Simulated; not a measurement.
# GeBr4: a trial structure relaxed, part 3 of 4

Where does GeBr4 go from the start given, structure listed in a database for this formula (Pa-3, No. 205)?

DFT PBE, scalar-relativistic, plane waves, PAW.

### Step 4. A run with other settings

The input, input.yaml:

```yaml
crystal:
  lattice:
    - [12.1752834978, 0.0, 0.0]
    - [0.0, 12.1752834978, 0.0]
    - [0.0, 0.0, 12.1752834978]
  atoms:
    - { symbol: Ge, position: [0.8635013698, 0.6364986302, 0.3635013698] }
    - { symbol: Ge, position: [0.1364986302, 0.3635013698, 0.6364986302] }
    - { symbol: Ge, position: [0.3635013698, 0.8635013698, 0.6364986302] }
    - { symbol: Ge, position: [0.6364986302, 0.3635013698, 0.8635013698] }
    - { symbol: Ge, position: [0.6364986302, 0.1364986302, 0.3635013698] }
    - { symbol: Ge, position: [0.3635013698, 0.6364986302, 0.1364986302] }
    - { symbol: Ge, position: [0.1364986302, 0.1364986302, 0.1364986302] }
    - { symbol: Ge, position: [0.8635013698, 0.8635013698, 0.8635013698] }
    - { symbol: Br, position: [0.4825689146, 0.7545906172, 0.5368616187] }
    - { symbol: Br, position: [0.2454093828, 0.0368616187, 0.0174310854] }
    - { symbol: Br, position: [0.7545906172, 0.5368616187, 0.4825689146] }
    - { symbol: Br, position: [0.2454093828, 0.4631383813, 0.5174310854] }
    - { symbol: Br, position: [0.4631383813, 0.9825689146, 0.7454093828] }
    - { symbol: Br, position: [0.0174310854, 0.2454093828, 0.0368616187] }
    - { symbol: Br, position: [0.5174310854, 0.2454093828, 0.4631383813] }
    - { symbol: Br, position: [0.7454093828, 0.4631383813, 0.9825689146] }
    - { symbol: Br, position: [0.2542620411, 0.7542620411, 0.7457379589] }
    - { symbol: Br, position: [0.0368616187, 0.4825689146, 0.7454093828] }
    - { symbol: Br, position: [0.5368616187, 0.4825689146, 0.7545906172] }
    - { symbol: Br, position: [0.9631383813, 0.9825689146, 0.7545906172] }
    - { symbol: Br, position: [0.7542620411, 0.7542620411, 0.7542620411] }
    - { symbol: Br, position: [0.9631383813, 0.5174310854, 0.2545906172] }
    - { symbol: Br, position: [0.2457379589, 0.2457379589, 0.2457379589] }
    - { symbol: Br, position: [0.5368616187, 0.0174310854, 0.2545906172] }
    - { symbol: Br, position: [0.9825689146, 0.7454093828, 0.4631383813] }
    - { symbol: Br, position: [0.0368616187, 0.0174310854, 0.2454093828] }
    - { symbol: Br, position: [0.7457379589, 0.2542620411, 0.7542620411] }
    - { symbol: Br, position: [0.5174310854, 0.2545906172, 0.9631383813] }
    - { symbol: Br, position: [0.7542620411, 0.7457379589, 0.2542620411] }
    - { symbol: Br, position: [0.2545906172, 0.9631383813, 0.5174310854] }
    - { symbol: Br, position: [0.7454093828, 0.0368616187, 0.4825689146] }
    - { symbol: Br, position: [0.7457379589, 0.2457379589, 0.2542620411] }
    - { symbol: Br, position: [0.9825689146, 0.7545906172, 0.9631383813] }
    - { symbol: Br, position: [0.2545906172, 0.5368616187, 0.0174310854] }
    - { symbol: Br, position: [0.7545906172, 0.9631383813, 0.9825689146] }
    - { symbol: Br, position: [0.4631383813, 0.5174310854, 0.2454093828] }
    - { symbol: Br, position: [0.2457379589, 0.2542620411, 0.7457379589] }
    - { symbol: Br, position: [0.2542620411, 0.7457379589, 0.2457379589] }
    - { symbol: Br, position: [0.4825689146, 0.7454093828, 0.0368616187] }
    - { symbol: Br, position: [0.0174310854, 0.2545906172, 0.5368616187] }
basis:
  ecutwfc: 420
kpoints:
  mp_grid: { grid: [2, 2, 2] }
hamiltonian:
  xc: pbe
scf:
  occupations: { method: gaussian, width: 0.15 }
  convergence: { dr2_threshold: 0.0001 }
output:
  forces: true
  eigenvalues: true
  stress: true
```

On the command line:

```bash
$ dft run input.yaml --threads 4 --pin off --max-ram 10240MiB --backend cpu --events-out ev --progress --plain --runs-dir out
```

What it wrote (excerpt; [...] marks lines left out):

```text
Warning: scf.convergence.dr2_threshold = 1e-4 eV is looser than this run's default, which is 1e-7 eV or tighter. The error in the forces grows as the threshold's square root, so leave the key out unless less accurate forces are enough
Warning: output.stress: scf.convergence.dr2_threshold = 1e-4 eV is looser than the 4e-9 eV advised for a printed stress (1e-10 eV for each atom of the cell: 40). What an SCF threshold leaves in a stress goes as its square root, and in the free energy as the threshold itself, and one [...]
Warning: RAYON_NUM_THREADS=4 ignored (pool sized by the plan → 4); use --threads N
[...]
Pseudopotentials: kind: paw
[...]
E sigma→0 (E₀):  -123447.039297 eV
Fermi energy:    0.298620 eV
[...]
--- Forces (eV/Å), atoms counted from 1 ---
  atom   1  Ge    -0.00111903     0.00111903    -0.00111903
  atom   2  Ge     0.00111903    -0.00111903     0.00111903
  atom   3  Ge    -0.00111903    -0.00111903     0.00111903
  atom   4  Ge     0.00111903    -0.00111903    -0.00111903
  atom   5  Ge     0.00111903     0.00111903    -0.00111903
  atom   6  Ge    -0.00111903     0.00111903     0.00111903
  atom   7  Ge     0.00111903     0.00111903     0.00111903
  atom   8  Ge    -0.00111903    -0.00111903    -0.00111903
[...]
--- Stress (GPa, compression-positive) ---
        0.047547      -0.000000       0.000000
       -0.000000       0.047547       0.000000
        0.000000       0.000000       0.047547
  P = ⅓ Tr σ = 0.0475 GPa (0.475 kbar)
--- Band table (eV) ---
[...]
```

Wall time 31 s (4 threads of Arm Neoverse V2, shared host); peak memory 6.4 GiB.

### Step 5. Checking the result

The run converged and reported no error, with warnings (force scf threshold loose, stress scf threshold loose). Its log warns: «scf.convergence.dr2_threshold = 1e-4 eV is looser than this run's default, which is 1e-7 eV or tighter. The error in the forces grows as the threshold's square root ...»

The threshold asked is loose, but the program put off the close and ended at dr2 = 4.3e-7, so little accuracy was lost here.

The way back: delete scf.convergence.dr2_threshold (the default then holds).

| run | ending | energy change | pressure (GPa) | gap (eV) | force (eV/Å) | cycles | time |
| --- | --- | --- | --- | --- | --- | --- | --- |
| step 3 | converged | 0 | 0.0 | 2.95 | 0.01 | - | 5 min |
| altered | converged | 0.0 meV/atom (σ→0) | 0.0 | 2.95 | 0.01 | 6 | 31 s |

The changed input (smearing and convergence setting) leaves the energy the same to the digits printed.

(Continued in part 4 of 4.)
